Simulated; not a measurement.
**LuTe: response to strain**

LuTe is deformed so: equal xx and yy strain of -1 %. What stress and forces result, by LAPW, PAW and all-electron datasets made for the crystal?

Method: DFT PBEsol, scalar-relativistic.

**1. The system as given**

Symmetry: Fm-3m, No. 225, cubic system. The conventional cell has a = 5.961 Å, b = 5.961 Å, c = 5.961 Å, α = 90.00°, β = 90.00°, γ = 90.00°. Lu (site symmetry m-3m) is surrounded by 6 Te at 2.98 Å. Around Te (site symmetry m-3m) lie 6 Lu at 2.98 Å.

Coordinates:

```xyz
2
Lattice="0.0000 2.9805 2.9805 2.9805 0.0000 2.9805 2.9805 2.9805 0.0000" Properties=species:S:1:pos:R:3 pbc="T T T"
Lu    0.0000    0.0000    0.0000
Te    2.9805    2.9805    2.9805
```

Atoms are numbered in the order of the input: Lu1, Te2.

**2. The deformed structure**

Space group Fm-3m before, I4/mmm after.

**3. All-electron LAPW**

input.yaml reads:

```yaml
crystal:
  lattice:
    - [0.0, 2.950695, 2.9805]
    - [2.950695, 0.0, 2.9805]
    - [2.950695, 2.950695, 0.0]
  atoms:
    - { symbol: Lu, position: [0.0, 0.0, 0.0] }
    - { symbol: Te, position: [0.5, 0.5, 0.5] }
kpoints:
  mp_grid: { grid: [12, 12, 12] }
  band_path:
    path:
      - [0.0, 0.0, 0.0]
      - [0.0, 0.5, 0.5]
      - [0.25, 0.75, 0.5]
      - [0.0, 0.5, 0.0]
      - [0.0, 0.0, 0.0]
      - [0.5, 0.5, 0.0]
      - [0.3725125, 0.6274875, 0.0]
      - [-0.3725125, 0.3725125, 0.0]
      - [0.0, 0.0, 0.0]
    npoints: 5
scf:
  occupations: { method: fermi_dirac, width: 0.03 }
hamiltonian:
  xc: pbesol
  pseudopotentials: { kind: all_electron, lapw: { basis_error: 0.001 } }
output:
  forces: true
  stress: true
  eigenvalues: true
```

Command:

```console
$ dft run input.yaml --threads 1 --pin off --max-ram 3072MiB --backend cpu --events-out ev --progress --plain --runs-dir out
```

Log:

```text
LAPW: plane waves up to 7.869 Å⁻¹, error target 1.0e-3 eV per atom; small_component_spin mean_spin; Te in spheres of 1.429 Å, 24 of its electrons in bands, Dirac shells []; Lu in spheres of 1.522 Å, 35 of its electrons in bands, Dirac shells []
Engine: dft
Pseudopotentials: kind: all_electron
Pseudopotential: Lu, LAPW, valence charge 35, Koelling and Harmon's equation, gaussian nucleus
Pseudopotential: Te, LAPW, valence charge 24, Koelling and Harmon's equation, gaussian nucleus
Functional definition: PBEsol
  exchange = pbesol_x
  correlation = pbesol_c
Crystal: 2 atoms, lattice volume = 51.900 Å³
Basis set: ecut = 235.9066941632913 eV, 411 PW (Γ), exchange–correlation at level 2
Bands: 36, of which v1, the nominal top of the filled ones, is band 30 counted from 1 (29 counted from 0)
Symmetry: 16 space group operations
Space group: I4/mmm (ITA 139), of the structure as read, at distance tolerance 3.7e-5 Å
k-points: 163 of 1728
Non-local potential: Lu, projectors of the file, none
Non-local potential: Te, projectors of the file, none
Initial density: superposition of atomic densities (chi_scale 0.1, normalization cell, long waves kept (reshape's long-wave potential 0.00 eV rms))
Initial wavefunctions: plane waves of lowest kinetic energy (no species holds an atomic orbital)
Functional: x = pbesol(κ = 0.804, μ = 0.12345679012345678), c = pbesol(β = 0.046)
iter 1 solved again at ethr=2.78e-4 eV; its pass at ethr=1.00e-1 eV (dr2=1.64e-1 eV) is discarded
SCF iter   1: F=—  HF=-580930.370871 eV  |F-HF|=—  |Δ(HF+E_count)|=         —  Δρ=1.29e-2  dr2=1.64e-1  ethr=2.78e-4  ⟨swp⟩=2.9  Hψ=37458  notcnv=0
preconditioner: auto → Kerker (q_TF=auto, 2.787 Å⁻¹)  [metal: Δε(μ)=0.014 eV  Ē_g=13.480 eV  σ=0.030 eV  W_gap=0.12  n_scr=14 (ndim 8)  ℏωp=27.8 eV  f_vac=0.003  D(μ)=0.46/eV (n_scr^D=0)]
SCF iter   2: F=—  HF=-580930.331449 eV  |F-HF|=—  |Δ(HF+E_count)|=   3.94e-2  Δρ=8.75e-3  dr2=8.12e-2  ethr=2.78e-4  ⟨swp⟩=2.0  Hψ=18582  notcnv=0
SCF iter   3: F=—  HF=-580930.317671 eV  |F-HF|=—  |Δ(HF+E_count)|=   1.38e-2  Δρ=7.66e-3  dr2=6.69e-2  ethr=1.38e-4  ⟨swp⟩=2.0  Hψ=17569  notcnv=0
SCF iter   4: F=—  HF=-580930.302388 eV  |F-HF|=—  |Δ(HF+E_count)|=   1.53e-2  Δρ=3.65e-3  dr2=1.66e-2  ethr=1.13e-4  ⟨swp⟩=2.0  Hψ=17581  notcnv=0
SCF iter   5: F=—  HF=-580930.301505 eV  |F-HF|=—  |Δ(HF+E_count)|=         —  Δρ=1.57e-3  dr2=3.29e-3  ethr=2.82e-5  ⟨swp⟩=2.0  Hψ=17527  notcnv=0
the basis was enlarged: its passes take 45.6 KiB over the memory plan, 1 of 1 planned eigensolver slots
iter 6 solved again at ethr=1.67e-7 eV; its pass at ethr=5.58e-6 eV (dr2=9.88e-5 eV) is discarded
SCF iter   6: F=—  HF=-580930.300643 eV  |F-HF|=—  |Δ(HF+E_count)|=   8.62e-4  Δρ=4.44e-4  dr2=9.87e-5  ethr=1.67e-7  ⟨swp⟩=2.0  Hψ=29612  notcnv=0
SCF iter   7: F=—  HF=-580930.300647 eV  |F-HF|=—  |Δ(HF+E_count)|=   4.36e-6  Δρ=2.05e-4  dr2=3.12e-5  ethr=1.67e-7  ⟨swp⟩=2.0  Hψ=17569  notcnv=0
SCF iter   8: F=—  HF=-580930.300646 eV  |F-HF|=—  |Δ(HF+E_count)|=   1.46e-6  Δρ=5.46e-5  dr2=2.05e-6  ethr=5.28e-8  ⟨swp⟩=2.0  Hψ=17569  notcnv=0
SCF iter   9: F=—  HF=-580930.300645 eV  |F-HF|=—  |Δ(HF+E_count)|=   7.23e-7  Δρ=2.02e-5  dr2=3.75e-7  ethr=3.48e-9  ⟨swp⟩=2.0  Hψ=17569  notcnv=0
SCF iter  10: F=-580930.300645 eV  HF=-580930.300645 eV  |F-HF|=8.38e-9  |Δ(HF+E_count)|=   1.56e-8  Δρ=5.44e-6  dr2=2.39e-8  ethr=6.35e-10  ⟨swp⟩=2.0  Hψ=17569  notcnv=0
SCF 1 converged in 10 iterations: F = -580930.300645 eV  dr2 = 2.39e-8
NSCF: frozen V_eff on 41 k-points
SCF converged after 10 iterations
Free energy (F): -580930.300645 eV
Harris-Foulkes:  -580930.300645 eV  (|F-HF|=8.38e-9)
Internal energy: -580930.299167 eV  (E = F + TS)
E sigma→0 (E₀):  -580930.299906 eV
Entropy (-TS):   -0.001478 eV (-0.739 meV/atom)
Fermi energy:    17.302056 eV
--- Per-component energies (eV) ---
  E_band       = -2650.702166
  E_kinetic    = 634495.777213
  E_xc         = -12801.884505
  E_electrostatic = -1202624.191874  (all electrons and nuclei)
  E_smearing   = -0.001478  (= −TS)
  E_closure    = 0.000000  (closes the sum)
  E_atoms      = -580919.648393  (free atoms, spherical and without spin; not in F)
  Σ components = -580930.300645   (vs F -580930.300645, Δ=0.00e0)
  Basis errors (estimates in eV, not in F): energy 3.2e-4 per atom: plane waves 3.0e-4 (1.7e-4 summed), levels above the bands 3.6e-93, relativity 2.7e-8, radial functions 2.0e-5, core shells 8.4e-7; eigenvalues (radial functions only) 1.6e-6; not estimated: angular momenta, meshes, grids; target (lapw.basis_error) 1.0e-3; muffin-tin radii Te 1.429 Å, Lu 1.522 Å
--- Forces (eV/Å), atoms counted from 1 ---
  atom   1  Lu    -0.00000000     0.00000000    -0.00000000
  atom   2  Te     0.00000000    -0.00000000    -0.00000000
  max |Σ_I F_I| component: 1.33e-30 eV/Å
--- Stress (GPa, compression-positive) ---
        1.810927       0.000000       0.000000
        0.000000       1.810927       0.000000
        0.000000       0.000000      -0.207355
  P = ⅓ Tr σ = 1.1382 GPa (11.382 kbar)
--- Band table (eV; the first three rows and the last of 163) ---
  k-point 0: bands = ["-170.7289", "-170.7269", "-170.7243", "-170.7243", "-170.7228", "-143.1809", "-93.2905", "-93.2883", "-93.2883", "-40.1246", "-20.7763", "-20.7759", "-20.7435", "-20.7435", "-20.7426", "-10.8244", "-10.8244", "-10.8240", "3.3136", "11.0033", "11.0033", "11.0036", "11.0790", "11.1016", "11.1024", "11.1024", "15.1599", "15.1774", "15.1774", "16.9472", "17.0324", "17.0324", "17.7292", "17.7905", "18.5066", "22.6597"]
  k-point 1: bands = ["-170.7289", "-170.7269", "-170.7243", "-170.7243", "-170.7228", "-143.1809", "-93.2905", "-93.2883", "-93.2883", "-40.1245", "-20.7764", "-20.7760", "-20.7435", "-20.7434", "-20.7425", "-10.8309", "-10.8242", "-10.8241", "3.3884", "10.9989", "11.0068", "11.0070", "11.0801", "11.1001", "11.1006", "11.1023", "14.4936", "14.8484", "14.8622", "17.1101", "17.1750", "17.1842", "18.1226", "18.1849", "19.0672", "22.9433"]
  k-point 2: bands = ["-170.7289", "-170.7269", "-170.7243", "-170.7243", "-170.7228", "-143.1809", "-93.2905", "-93.2883", "-93.2883", "-40.1241", "-20.7768", "-20.7763", "-20.7433", "-20.7431", "-20.7422", "-10.8489", "-10.8241", "-10.8237", "3.6031", "10.9833", "11.0174", "11.0174", "11.0831", "11.0956", "11.0958", "11.1025", "13.3066", "14.2548", "14.2686", "17.2888", "17.4485", "17.4864", "19.0517", "19.1175", "20.2894", "23.6110"]
  k-point 162: bands = ["-170.7289", "-170.7269", "-170.7243", "-170.7243", "-170.7228", "-143.1809", "-93.2905", "-93.2883", "-93.2883", "-40.1223", "-20.7751", "-20.7749", "-20.7436", "-20.7402", "-20.7402", "-10.9005", "-10.8550", "-10.8550", "4.4703", "11.0221", "11.0221", "11.0733", "11.0780", "11.0820", "11.0820", "11.1041", "11.5235", "13.7832", "13.7832", "15.1194", "17.5298", "18.8339", "20.3770", "20.3770", "21.3785", "25.7333"]
```

It took 74 s on 1 thread of Arm Neoverse V2, shared host; peak memory 0.75 GiB.

Read from it: pressure 1.14 GPa; no gap.

**4. Frozen-core PAW**

input.yaml reads:

```yaml
crystal:
  lattice:
    - [0.0, 2.950695, 2.9805]
    - [2.950695, 0.0, 2.9805]
    - [2.950695, 2.950695, 0.0]
  atoms:
    - { symbol: Lu, position: [0.0, 0.0, 0.0] }
    - { symbol: Te, position: [0.5, 0.5, 0.5] }
kpoints:
  mp_grid: { grid: [12, 12, 12] }
scf:
  occupations: { method: fermi_dirac, width: 0.03 }
hamiltonian:
  xc: pbesol
  pseudopotentials: { kind: paw }
output:
  forces: true
  stress: true
  eigenvalues: true
  efg: { contact_densities: true }
```

Command:

```console
$ dft run input.yaml --threads 1 --pin off --max-ram 3072MiB --backend cpu --events-out ev --progress --plain --runs-dir out
```

Log:

```text
Te, Lu: output.efg is read without spin–orbit coupling, which moves field gradients at and beside such atoms by some per cent and up to a factor of two; PAW files take it under magnetization.noncollinear and magnetization.spin_orbit
[... 1 set-up line as earlier in the session ...]
Pseudopotentials: kind: paw
Pseudopotential: Lu, paw, valence charge 25, recommended cutoff 420 eV (normal)
Pseudopotential: Te, paw, valence charge 16, recommended cutoff 420 eV (normal)
[... 3 set-up lines as earlier in the session ...]
Crystal: 2 atoms, lattice volume = 51.900 Å³
Basis set: ecut = 420 eV, 965 PW (Γ), exchange–correlation on 60×60×60 points (8 copies of the dense FFT grid, shifted against one another)
Bands: 25, of which v1, the nominal top of the filled ones, is band 21 counted from 1 (20 counted from 0)
[... 2 set-up lines as earlier in the session ...]
k-points: 163 of 1728
Non-local potential: Lu, projectors of the file, l = 0: 3, l = 1: 2, l = 2: 2, l = 3: 3
Non-local potential: Te, projectors of the file, l = 0: 2, l = 1: 2, l = 2: 2, l = 3: 2
PAW form: soft (Blöchl's): semilocal exchange-correlation on the pseudo side does not see the compensation charge
PAW frozen core: Lu, regenerated for the run's functional, and the local potential with it (the file was generated under x = pbe(κ = 0.804, μ = 0.2195149727645171), c = pbe(β = 0.06672455060314922))
PAW frozen core: Te, regenerated for the run's functional, and the local potential with it (the file was generated under x = pbe(κ = 0.804, μ = 0.2195149727645171), c = pbe(β = 0.06672455060314922))
PAW one-centre angular grid: Lu, 590 points (default); XC on 64 Gauss nodes
PAW one-centre angular grid: Te, 590 points (default); XC on 64 Gauss nodes
Initial density: superposition of atomic densities (neutral atoms: chi_scale 0, normalization atom), corrected by the library's trained network
Initial wavefunctions: pseudopotential atomic-orbital guess
[... 1 set-up line as earlier in the session ...]
SCF iter   1: F=—  HF=-21515.218833 eV  |F-HF|=—  |Δ(HF+E_count)|=         —  Δρ=2.53e-3  dr2=4.49e-3  ethr=1.77e-3  ⟨swp⟩=6.9  Hψ=20637  notcnv=0
preconditioner: auto → Kerker (q_TF=auto, 2.623 Å⁻¹)  [metal: Δε(μ)=0.022 eV  Ē_g=8.243 eV  σ=0.030 eV  W_gap=0.18  n_scr=14 (ndim 8)  ℏωp=24.7 eV  f_vac=0.000  D(μ)=0.43/eV (n_scr^D=0)]
SCF iter   2: F=—  HF=-21515.214320 eV  |F-HF|=—  |Δ(HF+E_count)|=   4.51e-3  Δρ=1.50e-3  dr2=1.57e-3  ethr=1.10e-5  ⟨swp⟩=3.4  Hψ=12681  notcnv=0  defer=20
SCF iter   3: F=—  HF=-21515.213805 eV  |F-HF|=—  |Δ(HF+E_count)|=   5.15e-4  Δρ=1.15e-3  dr2=9.77e-4  ethr=3.84e-6  ⟨swp⟩=2.9  Hψ=8407  notcnv=0  defer=20
SCF iter   4: F=—  HF=-21515.213510 eV  |F-HF|=—  |Δ(HF+E_count)|=   2.96e-4  Δρ=4.45e-4  dr2=1.48e-4  ethr=2.38e-6  ⟨swp⟩=2.0  Hψ=5925  notcnv=0  defer=20
SCF iter   5: F=—  HF=-21515.213460 eV  |F-HF|=—  |Δ(HF+E_count)|=   5.02e-5  Δρ=1.46e-4  dr2=7.83e-6  ethr=3.61e-7  ⟨swp⟩=2.7  Hψ=9031  notcnv=0  defer=20
SCF iter   6: F=—  HF=-21515.213462 eV  |F-HF|=—  |Δ(HF+E_count)|=   1.91e-6  Δρ=5.70e-5  dr2=1.37e-6  ethr=1.91e-8  ⟨swp⟩=3.0  Hψ=8757  notcnv=0  defer=20
SCF iter   7: F=—  HF=-21515.213459 eV  |F-HF|=—  |Δ(HF+E_count)|=   2.47e-6  Δρ=2.39e-5  dr2=2.04e-7  ethr=3.34e-9  ⟨swp⟩=3.1  Hψ=9852  notcnv=0  defer=20
SCF iter   8: F=-21515.213458 eV  HF=-21515.213459 eV  |F-HF|=8.03e-8  |Δ(HF+E_count)|=   5.43e-7  Δρ=4.81e-6  dr2=1.11e-8  ethr=2.44e-10  ⟨swp⟩=9.1  Hψ=26029  notcnv=0
SCF 1 converged in 8 iterations: F = -21515.213458 eV  dr2 = 1.11e-8
SCF converged after 8 iterations
Free energy (F): -21515.213458 eV
Harris-Foulkes:  -21515.213459 eV  (|F-HF|=8.03e-8)
Internal energy: -21515.211981 eV  (E = F + TS)
E sigma→0 (E₀):  -21515.212720 eV
Entropy (-TS):   -0.001477 eV (-0.739 meV/atom)
Fermi energy:    15.270916 eV
--- Per-component energies (eV) ---
  E_band       = -180.529327
  E_kinetic    = 604.367982
  E_local      = -7820.085190  (includes V_loc(G=0)·N_el)
  E_nonlocal   = 274.658537
  E_hartree    = 3578.833329
  E_xc         = -342.229664
  E_vxc        = -364.936581  (∫ρ·V_xc dr)
  E_paw        = -11840.965869  (= ΣΔE_a)
  E_vpaw       = -32.200562  (= ΣTr[D̂ρ^β])
  E_aug_tail   = -0.000174  (compensation charges beyond the density's cutoff)
  E_ewald      = -5971.357915
  E_core_change = 1.566983  (= ΣΔE_core)
  E_smearing   = -0.001477  (= −TS)
  E_closure    = -0.000000  (closes the sum)
  Σ components = -21515.213458   (vs F -21515.213458, Δ=0.00e0)
--- Forces (eV/Å), atoms counted from 1 ---
  atom   1  Lu    -0.00000000     0.00000000     0.00000000
  atom   2  Te     0.00000000     0.00000000    -0.00000000
  max |Σ_I F_I| component: 2.37e-29 eV/Å
--- Stress (GPa, compression-positive) ---
        1.790661       0.000000       0.000000
        0.000000       1.790661       0.000000
        0.000000       0.000000      -0.226695
  P = ⅓ Tr σ = 1.1182 GPa (11.182 kbar)
--- PAW observables at the nuclei: V_zz in 10²¹ V/m², potentials from the cell's mean, atoms counted from 1 ---
  atom   1  Lu V_zz =    +1.915280   η = 0.0000   by run symmetry: allowed
            electrostatic potential = -13870.259164 V   contact ρ = 6955978.955224 e/Å³
  atom   2  Te V_zz =    +1.402057   η = 0.0000   by run symmetry: allowed
            electrostatic potential = -8652.855693 V   contact ρ = 1466613.857357 e/Å³
--- Band table (eV; the first three rows and the last of 163) ---
  k-point 0: bands = ["-42.1523", "-22.8121", "-22.8119", "-22.7797", "-22.7797", "-22.7786", "-12.8534", "-12.8534", "-12.8531", "1.2815", "8.9815", "8.9815", "8.9818", "9.0574", "9.0801", "9.0808", "9.0808", "13.1285", "13.1460", "13.1460", "14.9160", "15.0012", "15.0012", "15.6981", "15.7593"]
  k-point 1: bands = ["-42.1522", "-22.8123", "-22.8121", "-22.7796", "-22.7796", "-22.7785", "-12.8600", "-12.8532", "-12.8532", "1.3563", "8.9771", "8.9851", "8.9852", "9.0585", "9.0786", "9.0790", "9.0807", "12.4623", "12.8170", "12.8309", "15.0789", "15.1437", "15.1530", "16.0913", "16.1537"]
  k-point 2: bands = ["-42.1518", "-22.8127", "-22.8124", "-22.7795", "-22.7793", "-22.7782", "-12.8779", "-12.8532", "-12.8527", "1.5710", "8.9613", "8.9957", "8.9957", "9.0615", "9.0740", "9.0743", "9.0810", "11.2756", "12.2234", "12.2372", "15.2576", "15.4173", "15.4551", "17.0202", "17.0860"]
  k-point 162: bands = ["-42.1500", "-22.8112", "-22.8107", "-22.7795", "-22.7764", "-22.7764", "-12.9297", "-12.8841", "-12.8841", "2.4379", "9.0002", "9.0002", "9.0518", "9.0564", "9.0604", "9.0604", "9.0826", "9.4919", "11.7520", "11.7520", "13.0884", "15.4990", "16.8027", "18.3457", "18.3457"]
```

It took 16 s on 1 thread of Arm Neoverse V2, shared host; peak memory 0.52 GiB.

Result: pressure 1.12 GPa; no gap; Vzz Lu1 1.92 (η = 0.00), Te2 1.40 (η = 0.00) (10²¹ V/m²).

(Continued in part 2 of 2.)
